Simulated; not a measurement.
# An interface of Si2Ni on Si

The task, for Si: build the interface, and read its line-up and energy.

The COD entry's cell or inner coordinates are ideal or old and differ from later refinements, so a difference from it is no clean test against experiment.

Method: DFT PBE, scalar-relativistic, plane waves, PAW.

3 further runs of the same task are left out: 3 set aside as unsound or not needed.

## 1. The starting structure

It takes space group Fd-3m (No. 227, cubic). The conventional cell has a = 5.470 Å, b = 5.470 Å, c = 5.470 Å, α = 90.00°, β = 90.00°, γ = 90.00°. Si (site symmetry -43m) has 4 Si at 2.37 Å as nearest neighbours.

As a file:

```xyz
2
Lattice="0.0000 2.7349 2.7349 2.7349 0.0000 2.7349 2.7349 2.7349 0.0000" Properties=species:S:1:pos:R:3 pbc="T T T"
Si    2.7349    2.7349    2.7349
Si    4.1023    4.1023    4.1023
```

It is the result of an earlier relaxation at this level (volume 20.46 Å³/atom; gap on the mesh: 0.62 eV).

## 2. Building the stack

9 atoms of Si2Ni (100) lie on 6 atoms of Si (100), with vacuum above and below. The planes that meet are Si and Si. The film is shifted by (0.5, 0.5) of the plane's vectors.

The stack as built. Its planes from the bottom up:

```csv
plane,atoms per cell,height over the lowest (Å)
1,Si,0.00
2,Si,1.37
3,Si,2.73
4,Si,4.10
5,Si,5.47
6,Si,6.84
7,Si2,9.12
8,Ni,10.47
9,Si2,11.83
10,Ni,13.18
11,Si2,14.54
12,Ni,15.89
```

## 3. The interface relaxed

input.yaml reads:

```yaml
crystal:
  lattice:
    - [3.8677060746, 0.0, 0.0]
    - [0.0, 3.8677060746, 0.0]
    - [0.0, 0.0, 30.8914889928]
  atoms:
    - { symbol: Si, position: [0.0, 0.5, 0.2427853187] }
    - { symbol: Si, position: [0.0, 0.0, 0.2870512522] }
    - { symbol: Si, position: [0.5, 0.0, 0.3313171856] }
    - { symbol: Si, position: [0.5, 0.5, 0.3755831191] }
    - { symbol: Si, position: [0.0, 0.5, 0.4198490526] }
    - { symbol: Si, position: [0.0, 0.0, 0.464114986] }
    - { symbol: Si, position: [0.5, 0.5, 0.5379217229] }
    - { symbol: Si, position: [0.0, 0.0, 0.5379217229] }
    - { symbol: Ni, position: [0.5, 0.0, 0.5817803146] }
    - { symbol: Si, position: [0.0, 0.0, 0.6256389063] }
    - { symbol: Si, position: [0.5, 0.5, 0.6256389063] }
    - { symbol: Ni, position: [0.0, 0.5, 0.669497498] }
    - { symbol: Si, position: [0.5, 0.5, 0.7133560896] }
    - { symbol: Si, position: [0.0, 0.0, 0.7133560896] }
    - { symbol: Ni, position: [0.5, 0.0, 0.7572146813] }
basis:
  ecutwfc: 420
kpoints:
  mp_grid: { grid: [9, 9, 1] }
hamiltonian:
  xc: pbe
scf:
  occupations: { method: gaussian, width: 0.1 }
output:
  forces: true
  eigenvalues: true
  populations: true
  write_density: true
  write_potential: true
  elf: true
  volumetric_format: npy
relax:
  adjacent_minimum: "off"
  f_tol: 0.03
  max_steps: 70
efield:
  axis: 3
  dipole_correction: true
  ramp_width: 0.04
```

On the command line:

```bash
$ dft run input.yaml --threads 4 --pin off --max-ram 10240MiB --backend cpu --events-out ev --progress --plain --runs-dir out
```

Output:

```text
Warning: RAYON_NUM_THREADS=4 ignored (pool sized by the plan → 4); use --threads N
Engine: dft, x86_64-unknown-linux-gnu
Pseudopotentials: kind: paw
Pseudopotential: Si, paw, valence charge 4, recommended cutoff 420 eV (normal), Si.paw
Pseudopotential: Ni, paw, valence charge 18, recommended cutoff 420 eV (normal), Ni.paw
Functional definition: PBE
  parameter kappa = 0.804
  parameter beta = 0.06672455060314922
  exchange = pbe_x(kappa = kappa, mu = beta*pi^2/3)
  correlation = pbe_c(beta = beta)
Crystal: 15 atoms, lattice volume = 462.110 Å³
Basis set: ecut = 420 eV, 9111 PW (Γ), exchange–correlation on 54×54×432 points (8 copies of the dense FFT grid, shifted against one another)
Bands: 66, of which v1, the nominal top of the filled ones, is band 51 counted from 1 (50 counted from 0)
Symmetry: 4 space group operations
Space group: Pmm2 (ITA 25), of the structure as read, at distance tolerance 7.7e-5 Å
k-points: 25 of 81
Non-local potential: Si, projectors of the file, l = 0: 2, l = 1: 2, l = 2: 2
Non-local potential: Ni, projectors of the file, l = 0: 3, l = 1: 2, l = 2: 3, l = 3: 1
PAW form: soft (Blöchl's): semilocal exchange-correlation on the pseudo side does not see the compensation charge
PAW one-centre angular grid: Si, 110 points (default); XC on 64 Gauss nodes
PAW one-centre angular grid: Ni, 590 points (default); XC on 64 Gauss nodes
Initial density: superposition of atomic densities (neutral atoms: chi_scale 0, normalization atom), corrected by the library's trained network
Initial wavefunctions: pseudopotential atomic-orbital guess
Functional: x = pbe(κ = 0.804, μ = 0.2195149727645171), c = pbe(β = 0.06672455060314922)
SCF iter   1: F=—  HF=-25146.707097 eV  |F-HF|=—  |Δ(HF+E_count)|=         —  Δρ=8.76e-3  dr2=4.95e0  ethr=1.77e-3  p=0.106 e·Å  D=4.16e-2 V/Å  ΔV_dip=-1.28 eV  dr2_dipole=3.43e0  V_vac-E_F(+/−)=3.90/5.19 eV  ⟨swp⟩=11.0  Hψ=9404  notcnv=0  defer=18
efield: sawtooth ramp at fractional position 0.9800 (placed from the atoms, in the widest stretch of the axis that holds none; the zero of the levels goes with the place), width 0.0400; the density the first Hamiltonian is built on has a dipole p = 0.106 e·Å; the dipole correction subtracts the counter field D = 4.16e-2 V/Å, which shifts the + side's vacuum level by -1.28 eV against the − side's; the planar-averaged density in the ramp window peaks in size at 5.2e-5 e/Å³
preconditioner: auto → LDOS  [metal: Δε(μ)=0.028 eV  Ē_g=6.705 eV  σ=0.100 eV  W_gap=0.15  n_scr=72 (ndim 8)  ℏωp=15.3 eV  f_vac=0.392  D(μ)=7.49/eV (n_scr^D=36)  β→1.0]
SCF iter   2: F=—  HF=-25146.622850 eV  |F-HF|=—  |Δ(HF+E_count)|=   8.42e-2  Δρ=2.79e-3  dr2=1.33e-1  ethr=1.77e-3  p=0.131 e·Å  D=5.13e-2 V/Å  ΔV_dip=-1.58 eV  dr2_dipole=4.02e-2  V_vac-E_F(+/−)=3.92/5.50 eV  ⟨swp⟩=2.0  Hψ=2054  notcnv=0  defer=163
SCF iter   3: F=—  HF=-25146.629016 eV  |F-HF|=—  |Δ(HF+E_count)|=   6.17e-3  Δρ=3.32e-3  dr2=6.23e-2  ethr=1.30e-4  p=0.126 e·Å  D=4.94e-2 V/Å  ΔV_dip=-1.53 eV  dr2_dipole=2.40e-2  V_vac-E_F(+/−)=3.92/5.45 eV  ⟨swp⟩=2.0  Hψ=2235  notcnv=0  defer=191
SCF iter   4: F=—  HF=-25146.625345 eV  |F-HF|=—  |Δ(HF+E_count)|=   3.67e-3  Δρ=7.01e-4  dr2=3.51e-3  ethr=6.11e-5  p=0.125 e·Å  D=4.91e-2 V/Å  ΔV_dip=-1.52 eV  dr2_dipole=1.02e-3  V_vac-E_F(+/−)=3.95/5.46 eV  ⟨swp⟩=2.0  Hψ=1939  notcnv=0  defer=191
SCF iter   5: F=—  HF=-25146.625621 eV  |F-HF|=—  |Δ(HF+E_count)|=   2.76e-4  Δρ=2.89e-4  dr2=4.85e-4  ethr=3.44e-6  p=0.125 e·Å  D=4.88e-2 V/Å  ΔV_dip=-1.51 eV  dr2_dipole=1.21e-5  V_vac-E_F(+/−)=3.96/5.47 eV  ⟨swp⟩=2.0  Hψ=2233  notcnv=0  defer=140
SCF iter   6: F=—  HF=-25146.625861 eV  |F-HF|=—  |Δ(HF+E_count)|=   2.40e-4  Δρ=2.32e-4  dr2=2.95e-4  ethr=4.76e-7  p=0.124 e·Å  D=4.85e-2 V/Å  ΔV_dip=-1.50 eV  dr2_dipole=8.23e-7  V_vac-E_F(+/−)=3.97/5.47 eV  ⟨swp⟩=2.0  Hψ=2243  notcnv=0  defer=139
SCF iter   7: F=—  HF=-25146.625881 eV  |F-HF|=—  |Δ(HF+E_count)|=   2.02e-5  Δρ=4.59e-5  dr2=3.54e-5  ethr=2.90e-7  p=0.123 e·Å  D=4.82e-2 V/Å  ΔV_dip=-1.49 eV  dr2_dipole=3.72e-5  V_vac-E_F(+/−)=3.98/5.47 eV  ⟨swp⟩=2.0  Hψ=1718  notcnv=0  defer=139
SCF iter   8: F=-25146.625877 eV  HF=-25146.625892 eV  |F-HF|=1.57e-5  |Δ(HF+E_count)|=   1.13e-5  Δρ=3.40e-5  dr2=1.07e-5  ethr=2.21e-8  p=0.123 e·Å  D=4.81e-2 V/Å  ΔV_dip=-1.49 eV  dr2_dipole=7.77e-6  V_vac-E_F(+/−)=3.99/5.47 eV  ⟨swp⟩=25.9  Hψ=18746  notcnv=0
SCF 1 converged in 8 iterations: F = -25146.625877 eV  dr2 = 1.07e-5
  Residual-converged pass: ⟨swp⟩=1.0  Hψ=1750  notcnv=0  max |occ|·‖R‖ = 7.1e-9 eV (tolerance 1.0e-8 eV)  dr2=1.07e-5  dr2_onsite=7.18e-7  max |Δocc| = 7.1e-11
relax step   1: F+E_penalty+E_count = -25146.62587676 eV  Δ(F+E_penalty+E_count) = +0.000e0 eV  max|allowed force component| = 1.825e0 eV/Å  Δτ_max = 0.0000 Å  (8 SCF iters, dr2 threshold 2.25e-5 eV, accepted)
[... 14 lines left out ...]
relax step   2: F+E_penalty+E_count = -25146.82383393 eV  Δ(F+E_penalty+E_count) = -1.980e-1 eV  max|allowed force component| = 1.014e0 eV/Å  Δτ_max = 0.0999 Å  (7 SCF iters, dr2 threshold 1.00e-4 eV, accepted)
[... 10 lines left out ...]
relax step   3: F+E_penalty+E_count = -25146.90788808 eV  Δ(F+E_penalty+E_count) = -8.405e-2 eV  max|allowed force component| = 1.224e-1 eV/Å  Δτ_max = 0.1187 Å  (6 SCF iters, dr2 threshold 6.43e-5 eV, accepted)
[... 11 lines left out ...]
relax step   4: F+E_penalty+E_count = -25146.90900870 eV  Δ(F+E_penalty+E_count) = -1.121e-3 eV  max|allowed force component| = 8.197e-2 eV/Å  Δτ_max = 0.0181 Å  (8 SCF iters, dr2 threshold 9.37e-7 eV, accepted)
[... 11 lines left out ...]
relax step   5: F+E_penalty+E_count = -25146.90940828 eV  Δ(F+E_penalty+E_count) = -3.996e-4 eV  max|allowed force component| = 3.568e-3 eV/Å  Δτ_max = 0.0072 Å  (8 SCF iters, accepted)
WARN: The output density's exchange-correlation potential varies sharply where the density is thin. Do not read a vacuum level from v_tot or v_xc, or from such a field of the output density. On a cell that repeats whose density bears no net charge and no dipole along the vacuum's axis use v_es (v_loc + v_h of the components); under efield.dipole_correction with no amplitude use v_es + v_field, which holds any external_charges[].barrier, or the levels of the report's work_function block, which leave it out; under a non-zero efield.amplitude the vacuum is tilted and has no level; on a cell that repeats and bears such a dipole with no correction it is tilted too, and efield.dipole_correction with no amplitude gives each side of its ramp a level where efield: is served; in a cell that repeats whose density bears a net charge (total_charge, or a fill off its count) it is curved and has none; of a slab under crystal.periodic whose density bears no net charge use v_es, which has a level on each side, short of where the two are joined; of another it falls or rises all the way out and has none; of a slab beside external_charges read slab_vacuum_level instead, which it has where they leave it neutral. The grid or the basis barely resolves most such structure, and the values can differ between equally converged runs; as a rule a tighter scf.convergence.dr2_threshold does not remove it. Where the density itself ripples (under the LDA too) a higher basis.ecutwfc lessens it. The files hold the spikes' plane waves up to the density's cutoff. Files: v_tot_of_output_density and the like, and their columns of v_z.tsv (output.write_potential); v_xc_of_output_density and the like, and their columns of v_comp_z.tsv (output.write_potential_components). Measured: with its Gaussian average of σ = 0.25 Å subtracted twice, the exchange-correlation potential is over 0.1 eV at 8 of the grid points where the equally averaged density (valence and model cores) is under 1e-3 e/Å³, and 0.106 eV at the most among them, at an averaged density of 9.3e-9 e/Å³. The input density's (outcome.potential() and, of a run that writes arrays, v_tot and v_xc) is over 0.1 eV, so measured, at 26 points of its own thin density, 0.123 eV at the most. See output.write_potential in the manual, Limitations
SCF converged after 8 iterations
Free energy (F): -25146.909408 eV
Harris-Foulkes:  -25146.909408 eV  (|F-HF|=3.05e-8)
Internal energy: -25146.875764 eV  (E = F + TS)
E sigma→0 (E₀):  -25146.892586 eV
Entropy (-TS):   -0.033644 eV (-2.243 meV/atom)
Fermi energy:    2.572017 eV
Dipole field:    D = 0.041352 V/Å  (p = 0.105605 e·Å, saw-weighted, corrected)
Work function:   Φ+ = 4.2120 eV   Φ− = 5.4894 eV
Levels:          The Fermi level and band energies are counted from a zero that moves with the ramp; work functions are not
--- Per-component energies (eV) ---
  E_band       = -1855.736710
  E_kinetic    = 1335.457973
  E_local      = -107960.820699  (includes V_loc(G=0)·N_el)
  E_nonlocal   = 2205.656131
  E_hartree    = 52533.170687
  E_xc         = -917.653765
  E_vxc        = -890.330334  (∫ρ·V_xc dr)
  E_paw        = -11038.140895  (= ΣΔE_a)
  E_vpaw       = -1601.137722  (= ΣTr[D̂ρ^β])
  E_aug_tail   = 0.001586  (compensation charges beyond the density's cutoff)
  E_efield     = 0.002184  (sawtooth field / dipole correction)
  E_vefield    = -10.905579  (∫n·V_field dr)
  E_ewald      = 38695.451034
  E_smearing   = -0.033644  (= −TS)
  E_closure    = -0.000000  (closes the sum)
  Σ components = -25146.909408   (vs F -25146.909408, Δ=0.00e0)
--- Forces (eV/Å), atoms counted from 1 ---
  atom   1  Si     0.00000000     0.00000000     0.00008558
  atom   2  Si     0.00000000     0.00000000     0.00007637
  atom   3  Si     0.00000000     0.00000000    -0.00278781
  atom   4  Si     0.00000000     0.00000000     0.00030740
  atom   5  Si     0.00000000     0.00000000     0.00066180
  atom   6  Si     0.00000000     0.00000000     0.00332718
  atom   7  Si     0.00000000     0.00000000     0.00171178
  atom   8  Si     0.00000000     0.00000000    -0.00349949
  atom   9  Ni     0.00000000     0.00000000     0.00164524
  atom  10  Si     0.00000000     0.00000000     0.00190954
  atom  11  Si     0.00000000     0.00000000    -0.00356645
  atom  12  Ni     0.00000000     0.00000000    -0.00101428
  atom  13  Si     0.00000000     0.00000000    -0.00010918
  atom  14  Si     0.00000000     0.00000000    -0.00039708
  atom  15  Ni     0.00000000     0.00000000     0.00167908
  max |Σ_I F_I| component: 2.97e-5 eV/Å
--- Band table (eV; the first three rows and the last of 25) ---
  k-point 0: bands = ["-101.6673", "-101.6024", "-100.5284", "-62.1302", "-62.0409", "-62.0361", "-62.0226", "-62.0134", "-61.9382", "-61.0043", "-60.9938", "-60.8623", "-10.2719", "-9.1183", "-8.7644", "-7.8908", "-7.2939", "-5.9119", "-4.2362", "-3.9840", "-3.1657", "-2.9931", "-2.1094", "-2.0897", "-1.7030", "-1.6510", "-1.6290", "-1.1931", "-1.1715", "-1.1280", "-0.8678", "-0.4319", "-0.2408", "-0.2047", "0.0059", "0.1777", "0.2434", "0.3308", "0.3371", "0.6343", "0.7147", "0.9356", "1.2220", "1.2849", "1.7392", "1.7607", "2.1463", "2.2635", "2.4921", "2.7756", "3.0850", "3.2971", "3.5459", "3.6064", "3.7153", "4.1637", "4.3328", "4.6113", "4.6802", "4.9881", "5.0706", "5.1555", "5.4348", "5.7787", "5.8080", "6.2945"]
[... 3 lines left out ...]
--- Relaxed structure (5 steps of the walk, 5 accepted, 0 SCFs on fresh bases) ---
  F+E_penalty+E_count = -25146.90940828 eV   max|allowed force component| = 3.568e-3 eV/Å
  atoms:
    - { symbol: Si, position: [0.0, 0.5, 0.24389471977854674] }
    - { symbol: Si, position: [0.0, 0.0, 0.28822966708200126] }
    - { symbol: Si, position: [0.5, 0.0, 0.33248818132802016] }
    - { symbol: Si, position: [0.5, 0.5, 0.3764297025122573] }
    - { symbol: Si, position: [0.0, 0.5, 0.421517664663607] }
    - { symbol: Si, position: [0.0, 0.0, 0.4634043269576288] }
    - { symbol: Si, position: [0.5, 0.5, 0.5372641743663215] }
    - { symbol: Si, position: [0.0, 0.0, 0.5385905178258448] }
    - { symbol: Ni, position: [0.5, 0.0, 0.5824640745887764] }
    - { symbol: Si, position: [0.0, 0.0, 0.6272721567093437] }
    - { symbol: Si, position: [0.5, 0.5, 0.6251570456937475] }
    - { symbol: Ni, position: [0.0, 0.5, 0.6677437707863971] }
    - { symbol: Si, position: [0.5, 0.5, 0.7137813789522375] }
    - { symbol: Si, position: [0.0, 0.0, 0.7143992799664175] }
    - { symbol: Ni, position: [0.5, 0.0, 0.7503901844888528] }
--- Löwdin populations: 15 sites ---
  site symbol       q [e]
     0     Si      3.9630
     1     Si      3.9793
     2     Si      3.9439
     3     Si      3.9348
     4     Si      3.9456
     5     Si      3.9453
     6     Si      4.1150
     7     Si      4.0050
     8     Ni     17.4752
     9     Si      4.0326
    10     Si      4.0698
    11     Ni     17.4980
    12     Si      4.1478
    13     Si      4.1636
    14     Ni     17.5239
  spilling = 0.012326 (of n_electrons = 102.000000)
```

It took 6.2 min on 4 threads of Intel Xeon at 2.50GHz (Skylake/Cascade Lake), shared host; peak memory 1.4 GiB.

Relaxation path:

| step | E - E(step 1) (eV/cell) | largest force component (eV/Å) |
| --- | --- | --- |
| 1 | 0.0000 | 1.8252 |
| 2 | -0.1980 | 1.0145 |
| 3 | -0.2820 | 0.1224 |
| 4 | -0.2831 | 0.0820 |
| 5 | -0.2835 | 0.0036 |

Step 1 is the start.

The cell repeats along c, and a dipole correction in the vacuum removes the field between the copies.

Read from this run: work function 4.21 eV (top face), 5.49 eV (bottom face); dipole along +c 0.106 e·Å per cell.

Plane-averaged electrostatic potential energy of an electron across the slab, counted from the Fermi level:

(z (Å), V (eV)): (1.72, 5.49), (2.29, 5.49), (2.86, 5.49), (3.43, 5.49), (4.00, 5.49), (4.58, 5.48), (5.15, 5.43), (5.72, 5.23), (6.29, 4.34), (6.86, 0.75), (7.44, -4.92), (8.01, -3.69), (8.58, -4.49), (8.87, -5.46), (9.44, -3.36), (10.01, -4.98), (10.58, -4.81), (11.16, -3.99), (11.73, -5.76), (12.30, -3.14), (12.87, -5.69), (13.44, -4.60), (14.02, -5.11), (14.59, -4.32), (15.16, 1.15), (15.73, -0.46), (16.30, -11.61), (16.88, -13.00), (17.45, -5.86), (18.02, -6.96), (18.59, -6.48), (19.16, -14.05), (19.74, -11.43), (20.31, -6.98), (20.88, -6.20), (21.45, -7.07), (22.02, -14.71), (22.31, -13.40), (22.88, -7.82), (23.45, -4.20), (24.03, 2.23), (24.60, 3.79), (25.17, 4.11), (25.74, 4.19), (26.31, 4.21), (26.89, 4.21), (27.46, 4.21), (28.03, 4.21), (28.60, 4.21), (29.18, 4.21)

By site:

```
atom  Löwdin electrons
 Si1              3.96
 Si2              3.98
 Si3              3.94
 Si4              3.93
 Si5              3.95
 Si6              3.95
 Si7              4.12
 Si8              4.01
 Ni9             17.48
Si10              4.03
Si11              4.07
Ni12             17.50
Si13              4.15
Si14              4.16
Ni15             17.52
```

The Löwdin counts miss 1.26 of the 102 electrons, which the atomic orbitals do not span, so they are no charges.

Density in a lattice plane of the grid's cell (edges 3.87 and 30.89 Å, at 0.000 of the third edge), which holds Si and Ni.

Ten even steps from ' ' (-0.01 e/Å³) to '@' (56.77 e/Å³):
```
            
            
            
            
      @@    
            
            
      ..    
            
            
            
            
            
            
            
            
            
            
            
            
```
Columns run along the first of these edges and rows up along the second, over one cell in 6 and 20 even steps from the bottom left corner. Atoms in the plane (fractional): Si at (0.00, 0.29), Si at (0.50, 0.33), Si at (0.00, 0.46), Si at (0.00, 0.54), Ni at (0.50, 0.58), Si at (0.00, 0.63), Si at (0.00, 0.71), Ni at (0.50, 0.75).

ELF in the same plane.

Values, 12 rows by 6 columns:
```
0.00 0.00 0.00 0.00 0.00 0.00
0.01 0.01 0.01 0.01 0.01 0.01
0.78 0.57 0.27 0.71 0.27 0.57
0.67 0.42 0.07 0.02 0.07 0.42
0.59 0.44 0.26 0.71 0.26 0.44
0.94 0.80 0.23 0.05 0.23 0.80
0.29 0.20 0.06 0.03 0.06 0.20
0.42 0.73 0.55 0.50 0.55 0.73
0.54 0.39 0.11 0.02 0.11 0.39
0.00 0.00 0.00 0.00 0.00 0.00
0.00 0.00 0.00 0.00 0.00 0.00
0.00 0.00 0.00 0.00 0.00 0.00
```
Columns run along the first of these edges and rows up along the second, over one cell in 6 and 12 even steps from the bottom left corner. Atoms in the plane (fractional): Si at (0.00, 0.29), Si at (0.50, 0.33), Si at (0.00, 0.46), Si at (0.00, 0.54), Ni at (0.50, 0.58), Si at (0.00, 0.63), Si at (0.00, 0.71), Ni at (0.50, 0.75).

Both are smooth fields of the valence electrons: close to the nuclei they are not physical.

Maxima of ELF outside the ion cores: 0.97 beside Si, off the lines to its neighbours, 1.0 Å from Si; 0.95 on the Si–Si line, 1.1 Å from Si; 0.77 on the Si–Ni line, 0.9 Å from Si.

[end of part 1 of 2]
